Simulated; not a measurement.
# Sb: what a guessed cell relaxes into, part 2 of 3

The task: take a trial cell of Sb to zero force and stress.

DFT PBE, scalar-relativistic, plane waves, PAW. The steps go on from the part before.

**3. A loose first relaxation**

File input.yaml:

```yaml
crystal:
  lattice:
    - [3.87840905, 0.0, 0.0]
    - [0.0, 3.87840905, 0.0]
    - [0.0, 0.0, 19.91685368]
  atoms:
    - { symbol: Sb, position: [0.5, 0.5, 0.106674] }
    - { symbol: Sb, position: [0.5, 0.5, 0.302865] }
    - { symbol: Sb, position: [0.5, 0.5, 0.5] }
    - { symbol: Sb, position: [0.5, 0.5, 0.697135] }
    - { symbol: Sb, position: [0.5, 0.5, 0.893326] }
    - { symbol: Sb, position: [0.0, 0.0, 0.0] }
    - { symbol: Sb, position: [0.0, 0.0, 0.205777] }
    - { symbol: Sb, position: [0.0, 0.0, 0.39983901] }
    - { symbol: Sb, position: [0.0, 0.0, 0.60016099] }
    - { symbol: Sb, position: [0.0, 0.0, 0.794223] }
basis:
  ecutwfc: 420
kpoints:
  mp_grid: { grid: [4, 4, 1] }
hamiltonian:
  xc: pbe
scf:
  occupations: { method: gaussian, width: 0.1 }
  lower_state_search: "off"
output:
  forces: true
  stress: true
  eigenvalues: true
relax:
  adjacent_minimum: "off"
  f_tol: 0.04
  max_steps: 70
  cell: { stress_tol: 0.4 }
```

Launch:

```sh
$ dft run input.yaml --threads 1 --pin off --max-ram 2560MiB --backend cpu --events-out ev --progress --plain --runs-dir out
```

Standard output:

```text
Warning: RAYON_NUM_THREADS=1 ignored (pool sized by the plan → 1); use --threads N
Engine: dft, aarch64-unknown-linux-gnu
Pseudopotentials: kind: paw
Pseudopotential: Sb, paw, valence charge 15, recommended cutoff 420 eV (normal), Sb.paw
Functional definition: PBE
  parameter kappa = 0.804
  parameter beta = 0.06672455060314922
  exchange = pbe_x(kappa = kappa, mu = beta*pi^2/3)
  correlation = pbe_c(beta = beta)
Crystal: 10 atoms, lattice volume = 299.590 Å³
Basis set: ecut = 420 eV, 5939 PW (Γ), exchange–correlation on 54×54×270 points (8 copies of the dense FFT grid, shifted against one another)
Bands: 90, of which v1, the nominal top of the filled ones, is band 75 counted from 1 (74 counted from 0)
Symmetry: 16 space group operations
Space group: P4/mmm (ITA 123), of the structure as read, at distance tolerance 6.7e-5 Å
k-points: 6 of 16
Non-local potential: Sb, projectors of the file, l = 0: 2, l = 1: 2, l = 2: 2, l = 3: 2
PAW form: soft (Blöchl's): semilocal exchange-correlation on the pseudo side does not see the compensation charge
PAW one-centre angular grid: Sb, 590 points (default); XC on 64 Gauss nodes
Initial density: superposition of atomic densities (neutral atoms: chi_scale 0, normalization atom), corrected by the library's trained network
Initial wavefunctions: pseudopotential atomic-orbital guess
Functional: x = pbe(κ = 0.804, μ = 0.2195149727645171), c = pbe(β = 0.06672455060314922)
SCF iter   1: F=—  HF=-64842.286066 eV  |F-HF|=—  |Δ(HF+E_count)|=         —  Δρ=1.67e-3  dr2=1.47e-2  ethr=1.77e-3  ⟨swp⟩=8.0  Hψ=2123  notcnv=0
preconditioner: auto → Resta (q_TF=auto, 2.431 Å⁻¹)  ε∞=5.7  [insulator: Δε(μ)=0.136 eV  Ē_g=6.971 eV  σ=0.100 eV  W_gap=0.50  n_scr=78 (ndim 8)  ℏωp=15.2 eV  f_vac=0.000  D(μ)=2.93/eV (n_scr^D=8)  ε∞_Penn≈5.7]
SCF iter   2: F=—  HF=-64842.278382 eV  |F-HF|=—  |Δ(HF+E_count)|=   7.68e-3  Δρ=1.00e-3  dr2=4.29e-3  ethr=9.79e-6  ⟨swp⟩=3.0  Hψ=1151  notcnv=0  defer=1
SCF iter   3: F=—  HF=-64842.277988 eV  |F-HF|=—  |Δ(HF+E_count)|=   3.94e-4  Δρ=4.41e-4  dr2=1.20e-3  ethr=2.86e-6  ⟨swp⟩=2.0  Hψ=516  notcnv=0  defer=1
SCF iter   4: F=—  HF=-64842.277928 eV  |F-HF|=—  |Δ(HF+E_count)|=   6.02e-5  Δρ=1.40e-4  dr2=1.20e-4  ethr=8.03e-7  ⟨swp⟩=2.3  Hψ=706  notcnv=0  defer=1
SCF iter   5: F=—  HF=-64842.277902 eV  |F-HF|=—  |Δ(HF+E_count)|=   2.59e-5  Δρ=4.98e-5  dr2=7.59e-6  ethr=7.97e-8  ⟨swp⟩=3.0  Hψ=963  notcnv=0  defer=1
SCF iter   6: F=—  HF=-64842.277765 eV  |F-HF|=—  |Δ(HF+E_count)|=   1.37e-4  Δρ=1.25e-5  dr2=4.10e-7  ethr=5.06e-9  ⟨swp⟩=2.0  Hψ=952  notcnv=0  defer=1
SCF iter   7: F=—  HF=-64842.277765 eV  |F-HF|=—  |Δ(HF+E_count)|=   9.51e-8  Δρ=3.58e-6  dr2=1.40e-7  ethr=6.67e-11  ⟨swp⟩=10.3  Hψ=2432  notcnv=0
SCF iter   8: F=-64842.277765 eV  HF=-64842.277765 eV  |F-HF|=3.94e-9  |Δ(HF+E_count)|=   5.68e-9  Δρ=1.42e-6  dr2=4.33e-9  ethr=6.67e-11  ⟨swp⟩=4.0  Hψ=1593  notcnv=0
SCF 1 converged in 8 iterations: F = -64842.277765 eV  dr2 = 4.33e-9
relax step   1: F+E_penalty+E_count = -64842.27776516 eV  Δ(F+E_penalty+E_count) = +0.000e0 eV  max|allowed force component| = 2.175e-1 eV/Å  Δτ_max = 0.0000 Å  P = -4.793 GPa  Ω = 299.590 Å³  (8 SCF iters, dr2 threshold 1.00e-7 eV, accepted)
Crystal: 10 atoms, lattice volume = 266.339 Å³
Basis set: ecut = 420 eV, 5207 PW (Γ), exchange–correlation on 54×54×270 points (8 copies of the dense FFT grid, shifted against one another)
Initial density: handed on by an earlier stage of this run
Initial wavefunctions: those handed on with the density
iter 1 solved again at ethr=5.88e-6 eV; its pass at ethr=3.10e-3 eV (dr2=8.82e-3 eV) is discarded
SCF iter   1: F=—  HF=-64842.774184 eV  |F-HF|=—  |Δ(HF+E_count)|=         —  Δρ=1.81e-3  dr2=8.08e-3  ethr=5.88e-6  ⟨swp⟩=2.5  Hψ=3156  notcnv=0
preconditioner: auto → Resta (q_TF=auto, 2.479 Å⁻¹)  ε∞=5.6  [insulator: Δε(μ)=0.393 eV  Ē_g=7.531 eV  σ=0.100 eV  W_gap=0.76  n_scr=78 (ndim 8)  ℏωp=16.1 eV  f_vac=0.000  D(μ)=2.37/eV (n_scr^D=6)  ε∞_Penn≈5.6]
SCF iter   2: F=—  HF=-64842.775149 eV  |F-HF|=—  |Δ(HF+E_count)|=   9.64e-4  Δρ=1.15e-3  dr2=3.37e-3  ethr=5.39e-6  ⟨swp⟩=1.0  Hψ=540  notcnv=0
SCF iter   3: F=—  HF=-64842.775756 eV  |F-HF|=—  |Δ(HF+E_count)|=   6.07e-4  Δρ=1.41e-4  dr2=5.92e-4  ethr=2.25e-6  ⟨swp⟩=2.0  Hψ=625  notcnv=0
SCF iter   4: F=—  HF=-64842.775631 eV  |F-HF|=—  |Δ(HF+E_count)|=   1.25e-4  Δρ=6.11e-5  dr2=2.35e-5  ethr=3.95e-7  ⟨swp⟩=1.5  Hψ=545  notcnv=0
iter 5 did not close the SCF: its close was put off for the readings that it lacked (scf_convergence_deferred on its scf_iter line)
SCF iter   5: F=-64842.775635 eV  HF=-64842.775636 eV  |F-HF|=3.64e-7  |Δ(HF+E_count)|=   4.93e-6  Δρ=1.89e-5  dr2=6.92e-7  ethr=1.57e-8  ⟨swp⟩=2.2  Hψ=711  notcnv=0
SCF iter   6: F=-64842.775636 eV  HF=-64842.775636 eV  |F-HF|=4.17e-9  |Δ(HF+E_count)|=   9.63e-8  Δρ=3.57e-6  dr2=3.49e-8  ethr=4.61e-10  ⟨swp⟩=4.3  Hψ=2050  notcnv=0
SCF 2 converged in 6 iterations: F = -64842.775636 eV  dr2 = 3.49e-8
relax step   2: F+E_penalty+E_count = -64842.77563567 eV  Δ(F+E_penalty+E_count) = -4.979e-1 eV  max|allowed force component| = 1.289e-1 eV/Å  Δτ_max = 0.0882 Å  P = +1.338 GPa  Ω = 266.339 Å³  energy of the carried Pulay correction = +7.243e-3 eV  (6 SCF iters, dr2 threshold 1.00e-6 eV, accepted)
Crystal: 10 atoms, lattice volume = 272.349 Å³
Basis set: ecut = 420 eV, 5287 PW (Γ), exchange–correlation on 54×54×270 points (8 copies of the dense FFT grid, shifted against one another)
iter 1 solved again at ethr=2.82e-6 eV; its pass at ethr=3.10e-3 eV (dr2=4.23e-3 eV) is discarded
SCF iter   1: F=—  HF=-64842.803337 eV  |F-HF|=—  |Δ(HF+E_count)|=         —  Δρ=6.50e-4  dr2=3.88e-3  ethr=2.82e-6  ⟨swp⟩=2.7  Hψ=2720  notcnv=0
preconditioner: auto → Resta (q_TF=auto, 2.470 Å⁻¹)  ε∞=5.6  [insulator: Δε(μ)=0.410 eV  Ē_g=7.419 eV  σ=0.100 eV  W_gap=0.77  n_scr=78 (ndim 8)  ℏωp=15.9 eV  f_vac=0.000  D(μ)=2.46/eV (n_scr^D=6)  ε∞_Penn≈5.6]
SCF iter   2: F=—  HF=-64842.803345 eV  |F-HF|=—  |Δ(HF+E_count)|=   7.47e-6  Δρ=4.02e-4  dr2=6.80e-4  ethr=2.59e-6  ⟨swp⟩=1.5  Hψ=545  notcnv=0
SCF iter   3: F=—  HF=-64842.803245 eV  |F-HF|=—  |Δ(HF+E_count)|=   9.92e-5  Δρ=2.21e-4  dr2=1.26e-4  ethr=4.53e-7  ⟨swp⟩=1.0  Hψ=540  notcnv=0
SCF iter   4: F=—  HF=-64842.803265 eV  |F-HF|=—  |Δ(HF+E_count)|=   1.93e-5  Δρ=1.07e-4  dr2=2.17e-5  ethr=8.40e-8  ⟨swp⟩=1.2  Hψ=541  notcnv=0
SCF iter   5: F=—  HF=-64842.803268 eV  |F-HF|=—  |Δ(HF+E_count)|=   3.61e-6  Δρ=2.34e-5  dr2=1.18e-6  ethr=1.44e-8  ⟨swp⟩=2.3  Hψ=899  notcnv=0
SCF iter   6: F=-64842.803269 eV  HF=-64842.803269 eV  |F-HF|=6.18e-10  |Δ(HF+E_count)|=   3.34e-7  Δρ=3.33e-6  dr2=2.64e-8  ethr=6.67e-10  ⟨swp⟩=6.2  Hψ=2030  notcnv=0
SCF 3 converged in 6 iterations: F = -64842.803269 eV  dr2 = 2.64e-8
relax step   3: F+E_penalty+E_count = -64842.80326874 eV  Δ(F+E_penalty+E_count) = -2.763e-2 eV  max|allowed force component| = 2.957e-2 eV/Å  Δτ_max = 0.0401 Å  P = -0.193 GPa  Ω = 272.349 Å³  energy of the carried Pulay correction = +5.872e-3 eV  (6 SCF iters, dr2 threshold 1.00e-6 eV, accepted)
Basis set: ecut = 420 eV, 5287 PW (Γ), exchange–correlation on 54×54×256 points (8 copies of the dense FFT grid, shifted against one another)
Initial wavefunctions: pseudopotential atomic-orbital guess (no wavefunctions were taken with the density)
iter 1 solved again at ethr=4.65e-7 eV; its pass at ethr=3.10e-3 eV (dr2=6.98e-4 eV) is discarded
SCF iter   1: F=—  HF=-64842.796866 eV  |F-HF|=—  |Δ(HF+E_count)|=         —  Δρ=9.86e-5  dr2=3.01e-6  ethr=4.65e-7  ⟨swp⟩=3.0  Hψ=3257  notcnv=0
preconditioner: auto → Resta (q_TF=auto, 2.470 Å⁻¹)  ε∞=5.6  [insulator: Δε(μ)=0.411 eV  Ē_g=7.419 eV  σ=0.100 eV  W_gap=0.77  n_scr=78 (ndim 8)  ℏωp=15.9 eV  f_vac=0.000  D(μ)=2.47/eV (n_scr^D=6)  ε∞_Penn≈5.6]
SCF iter   2: F=—  HF=-64842.796660 eV  |F-HF|=—  |Δ(HF+E_count)|=   2.05e-4  Δρ=5.23e-5  dr2=8.51e-7  ethr=2.01e-9  ⟨swp⟩=2.3  Hψ=988  notcnv=0
SCF iter   3: F=—  HF=-64842.796664 eV  |F-HF|=—  |Δ(HF+E_count)|=   3.36e-6  Δρ=2.72e-6  dr2=9.85e-9  ethr=5.67e-10  ⟨swp⟩=2.0  Hψ=992  notcnv=0
iter 4 did not close the SCF: its close was put off for the readings that it lacked (scf_convergence_deferred on its scf_iter line)
SCF iter   4: F=-64842.796664 eV  HF=-64842.796664 eV  |F-HF|=5.38e-10  |Δ(HF+E_count)|=   3.09e-9  Δρ=1.02e-6  dr2=2.72e-9  ethr=6.56e-12  ⟨swp⟩=2.8  Hψ=1026  notcnv=0
iter 5 did not close the SCF: its close was put off for the readings that it lacked (scf_convergence_deferred on its scf_iter line)
SCF iter   5: F=-64842.796664 eV  HF=-64842.796664 eV  |F-HF|=1.67e-9  |Δ(HF+E_count)|=  4.58e-10  Δρ=2.20e-7  dr2=1.78e-9  ethr=1.82e-12  ⟨swp⟩=1.7  Hψ=546  notcnv=0
SCF iter   6: F=-64842.796664 eV  HF=-64842.796664 eV  |F-HF|=1.89e-10  |Δ(HF+E_count)|=  2.18e-11  Δρ=9.08e-8  dr2=1.66e-10  ethr=1.18e-12  ⟨swp⟩=3.5  Hψ=1391  notcnv=0
SCF 4 converged in 6 iterations: F = -64842.796664 eV  dr2 = 1.66e-10
relax step   4: F+E_penalty+E_count = -64842.79666371 eV  Δ(F+E_penalty+E_count) = +6.605e-3 eV  max|allowed force component| = 2.955e-2 eV/Å  Δτ_max = 0.0000 Å  P = -0.191 GPa  Ω = 272.349 Å³  stress off target by 3.10e-1 GPa  SCF on the basis re-selected at this cell (its energy is not comparable with the rows above)  (6 SCF iters)
basis re-selected at this cell: Δ(F+E_penalty+E_count) = +6.605e-3 eV, ΔP = +0.003 GPa vs the last step (what re-selecting the basis moved, of the pressure what is left beyond the Pulay correction that the steps carried, after the strain that the cell walked since its last selection, with what the two solves' SCF thresholds leave and, on support functions, any second-order correction that the steps lacked; it is no measure of the basis error at this ecutwfc). The dense FFT grid was sized anew with the basis: this SCF ran on 27×27×128 points, the steps before it on 27×27×135, so part of this shift can come from that change (see relax.cell in the input reference). This SCF's stress stands 3.10e-1 GPa from its target on what of the cell is left free (relax.cell.stress_tol is 4.00e-1 GPa) and its largest allowed force component is 2.96e-2 eV/Å (relax.f_tol is 4.00e-2 eV/Å): within both
SCF converged after 6 iterations
Free energy (F): -64842.796664 eV
Harris-Foulkes:  -64842.796664 eV  (|F-HF|=1.89e-10)
Internal energy: -64842.784333 eV  (E = F + TS)
E sigma→0 (E₀):  -64842.790499 eV
Entropy (-TS):   -0.012330 eV (-1.233 meV/atom)
Fermi energy:    11.376647 eV
--- Per-component energies (eV) ---
  E_band       = -1469.593437
  E_kinetic    = 2063.625692
  E_local      = -14422.750185  (includes V_loc(G=0)·N_el)
  E_nonlocal   = 3615.103780
  E_hartree    = 6583.225863
  E_xc         = -1384.440225
  E_vxc        = -962.318687  (∫ρ·V_xc dr)
  E_paw        = -45745.349658  (= ΣΔE_a)
  E_vpaw       = -4929.705897  (= ΣTr[D̂ρ^β])
  E_aug_tail   = -0.000015  (compensation charges beyond the density's cutoff)
  E_ewald      = -15552.199586
  E_smearing   = -0.012330  (= −TS)
  E_closure    = 0.000000  (closes the sum)
  Σ components = -64842.796664   (vs F -64842.796664, Δ=0.00e0)
--- Forces (eV/Å), atoms counted from 1 ---
  atom   1  Sb     0.00000000     0.00000000    -0.02955123
  atom   2  Sb     0.00000000     0.00000000    -0.00125599
  atom   3  Sb    -0.00000000    -0.00000000     0.00000000
  atom   4  Sb     0.00000000     0.00000000     0.00125599
  atom   5  Sb     0.00000000     0.00000000     0.02955123
  atom   6  Sb     0.00000000     0.00000000     0.00000000
  atom   7  Sb     0.00000000     0.00000000     0.02931360
  atom   8  Sb     0.00000000     0.00000000     0.00552530
  atom   9  Sb     0.00000000     0.00000000    -0.00552530
  atom  10  Sb     0.00000000     0.00000000    -0.02931360
  max |Σ_I F_I| component: 1.04e-17 eV/Å
--- Stress (GPa, compression-positive) ---
       -0.310178       0.000000       0.000000
        0.000000      -0.310178       0.000000
        0.000000       0.000000       0.048662
  P = ⅓ Tr σ = -0.1906 GPa (-1.906 kbar)
--- Band table (eV; the first three rows and the last of 6) ---
  k-point 0: bands = ["-17.8435", "-17.8385", "-17.8385", "-17.8310", "-17.8309", "-17.8307", "-17.8307", "-17.8302", "-17.8300", "-17.8300", "-17.8283", "-17.8245", "-17.8237", "-17.8188", "-17.8179", "-17.8078", "-17.8078", "-17.8076", "-17.8076", "-17.8068", "-17.8065", "-17.8032", "-17.8029", "-17.7934", "-17.7925", "-17.7862", "-17.7849", "-17.7822", "-17.7810", "-17.7768", "-17.7768", "-17.7754", "-17.7752", "-17.7752", "-17.7745", "-17.7733", "-17.7687", "-17.7687", "-17.7626", "-17.7622", "-17.7607", "-17.7473", "-17.7473", "-17.7473", "-17.7473", "-17.7365", "-17.7364", "-17.7355", "-17.7355", "-17.7268", "-1.3350", "-0.9278", "-0.9214", "0.2742", "0.3073", "2.2097", "2.2387", "4.5114", "4.5155", "5.7699", "9.3805", "9.4744", "9.4814", "9.4889", "9.4889", "9.9287", "9.9287", "9.9354", "9.9354", "10.4919", "10.5198", "11.2060", "11.2060", "11.2423", "11.2423", "12.4499", "12.4522", "13.2147", "13.2147", "13.2485", "13.2485", "14.4070", "14.4677", "14.8291", "14.8341", "15.0347", "15.0408", "15.5578", "15.5578", "15.5629"]
  k-point 1: bands = ["-17.8422", "-17.8419", "-17.8404", "-17.8403", "-17.8318", "-17.8266", "-17.8235", "-17.8233", "-17.8227", "-17.8222", "-17.8216", "-17.8194", "-17.8190", "-17.8159", "-17.8146", "-17.8145", "-17.8127", "-17.8100", "-17.8095", "-17.8082", "-17.8077", "-17.7933", "-17.7930", "-17.7861", "-17.7860", "-17.7832", "-17.7830", "-17.7830", "-17.7811", "-17.7806", "-17.7797", "-17.7788", "-17.7758", "-17.7753", "-17.7744", "-17.7738", "-17.7672", "-17.7671", "-17.7636", "-17.7608", "-17.7608", "-17.7534", "-17.7525", "-17.7521", "-17.7504", "-17.7446", "-17.7301", "-17.7298", "-17.7273", "-17.7273", "-0.6867", "-0.2857", "-0.2795", "0.8815", "0.9126", "2.6326", "2.6567", "3.9027", "3.9029", "4.0021", "7.2789", "7.3093", "7.4970", "7.4996", "9.0548", "9.0748", "9.6112", "10.0788", "10.1860", "10.5933", "10.5996", "11.7357", "11.7409", "11.7499", "11.7555", "11.7571", "11.7819", "13.1867", "13.2126", "13.4090", "13.4333", "14.3554", "14.7265", "14.7270", "14.9493", "14.9526", "14.9682", "15.0071", "15.0320", "15.9963"]
  k-point 2: bands = ["-17.8503", "-17.8501", "-17.8486", "-17.8483", "-17.8253", "-17.8253", "-17.8233", "-17.8233", "-17.8180", "-17.8177", "-17.8164", "-17.8162", "-17.8104", "-17.8103", "-17.8093", "-17.8090", "-17.8063", "-17.8061", "-17.7933", "-17.7927", "-17.7905", "-17.7903", "-17.7898", "-17.7895", "-17.7867", "-17.7867", "-17.7833", "-17.7832", "-17.7819", "-17.7813", "-17.7806", "-17.7799", "-17.7792", "-17.7790", "-17.7746", "-17.7741", "-17.7736", "-17.7730", "-17.7693", "-17.7692", "-17.7680", "-17.7677", "-17.7470", "-17.7470", "-17.7469", "-17.7468", "-17.7247", "-17.7246", "-17.7235", "-17.7234", "1.2089", "1.2091", "1.5595", "1.5620", "1.5648", "1.5672", "2.3991", "2.3996", "2.4150", "2.4155", "6.3147", "6.3207", "6.3226", "6.3285", "8.6826", "8.6840", "8.6962", "8.6976", "11.3248", "11.3248", "12.0762", "12.0763", "12.1782", "12.1782", "12.4446", "12.4453", "12.4492", "12.4500", "12.9864", "12.9885", "12.9980", "13.0002", "13.7252", "13.7291", "13.7302", "13.7340", "14.8807", "14.8827", "14.8993", "14.9015"]
  k-point 5: bands = ["-17.8582", "-17.8582", "-17.8478", "-17.8478", "-17.8472", "-17.8472", "-17.8187", "-17.8185", "-17.8179", "-17.8179", "-17.8179", "-17.8179", "-17.8105", "-17.8103", "-17.8098", "-17.8098", "-17.7942", "-17.7936", "-17.7936", "-17.7930", "-17.7780", "-17.7780", "-17.7777", "-17.7772", "-17.7771", "-17.7767", "-17.7761", "-17.7761", "-17.7722", "-17.7718", "-17.7717", "-17.7713", "-17.7696", "-17.7694", "-17.7681", "-17.7681", "-17.7673", "-17.7672", "-17.7667", "-17.7662", "-17.7654", "-17.7654", "-17.7643", "-17.7642", "-17.7404", "-17.7404", "-17.7403", "-17.7403", "-17.7254", "-17.7254", "2.6609", "2.6611", "2.9214", "2.9244", "2.9254", "2.9283", "3.4718", "3.4722", "3.4805", "3.4809", "5.9209", "5.9209", "6.3715", "6.3715", "6.3781", "6.3781", "7.6964", "7.6964", "7.7321", "7.7321", "9.0326", "9.0389", "9.0408", "9.0471", "9.8565", "9.8565", "9.8900", "9.8900", "11.0832", "11.0864", "11.1007", "11.1039", "12.7059", "12.7059", "12.7116", "12.7116", "13.0341", "13.0341", "15.0653", "15.0653"]
--- Relaxed structure (3 steps of the walk, 3 accepted, 1 SCFs on fresh bases) ---
  F+E_penalty+E_count = -64842.79666371 eV   max|allowed force component| = 2.955e-2 eV/Å   (the final SCF, on the basis selected at the relaxed cell)
  cell:  # Å, volume = 272.3489 Å³
    - [3.783064788031778, 2.2326198115341237e-34, 0.0]
    - [2.2326198115341237e-34, 3.783064788031778, 0.0]
    - [0.0, 0.0, 19.02996571386252]
  atoms:
    - { symbol: Sb, position: [0.5, 0.5, 0.10035190305185704] }
    - { symbol: Sb, position: [0.5, 0.5, 0.2999594466414856] }
    - { symbol: Sb, position: [0.5, 0.5, 0.5] }
    - { symbol: Sb, position: [0.5, 0.5, 0.7000405533585145] }
    - { symbol: Sb, position: [0.5, 0.5, 0.8996480969481431] }
    - { symbol: Sb, position: [-5.0185344685247955e-34, 6.827938052414687e-36, -3.48393075301602e-20] }
    - { symbol: Sb, position: [-2.768418519433591e-34, 3.724329846771648e-36, 0.19947434510009218] }
    - { symbol: Sb, position: [-7.82109267822046e-35, -6.765865888301825e-35, 0.3998660605864986] }
    - { symbol: Sb, position: [-2.70634635532073e-34, -7.07622670886613e-35, 0.6001339394135015] }
    - { symbol: Sb, position: [-2.302877288587135e-34, 3.724329846771648e-36, 0.8005256548999078] }
```

Wall time 76 s (1 thread of Arm Neoverse N1, shared host); peak memory 0.56 GiB.

Relaxation path:

| step | E - E(step 1) (eV/cell) | largest force component (eV/Å) | pressure (GPa) | volume (Å³) |
| --- | --- | --- | --- | --- |
| 1 | 0.0000 | 0.2175 | -4.79 | 299.59 |
| 2 | -0.4979 | 0.1289 | 1.34 | 266.34 |
| 3 | -0.5255 | 0.0296 | -0.19 | 272.35 |
| 4 | -0.5189 | 0.0296 | -0.19 | 272.35 |

Step 1 is the start. Step 4 repeats the geometry before it on a plane-wave basis chosen anew for that cell, so its energy need not be comparable with the rows above.

|  | before | after | change |
| --- | --- | --- | --- |
| a (Å) | 3.878 | 3.783 | -2.5 % |
| b (Å) | 3.878 | 3.783 | -2.5 % |
| c (Å) | 19.917 | 19.030 | -4.5 % |
| volume (Å³/atom) | 29.96 | 27.23 | -9.1 % |
| shortest distance (Å) | 3.354 | 3.273 | -2.4 % |
| space group (0.01 Å) | P4/mmm | P4/mmm | same |

Forces and stress were held to the start's 16 operations: a distortion of lower symmetry was not tested.

(Part 2 of 3 ends here.)
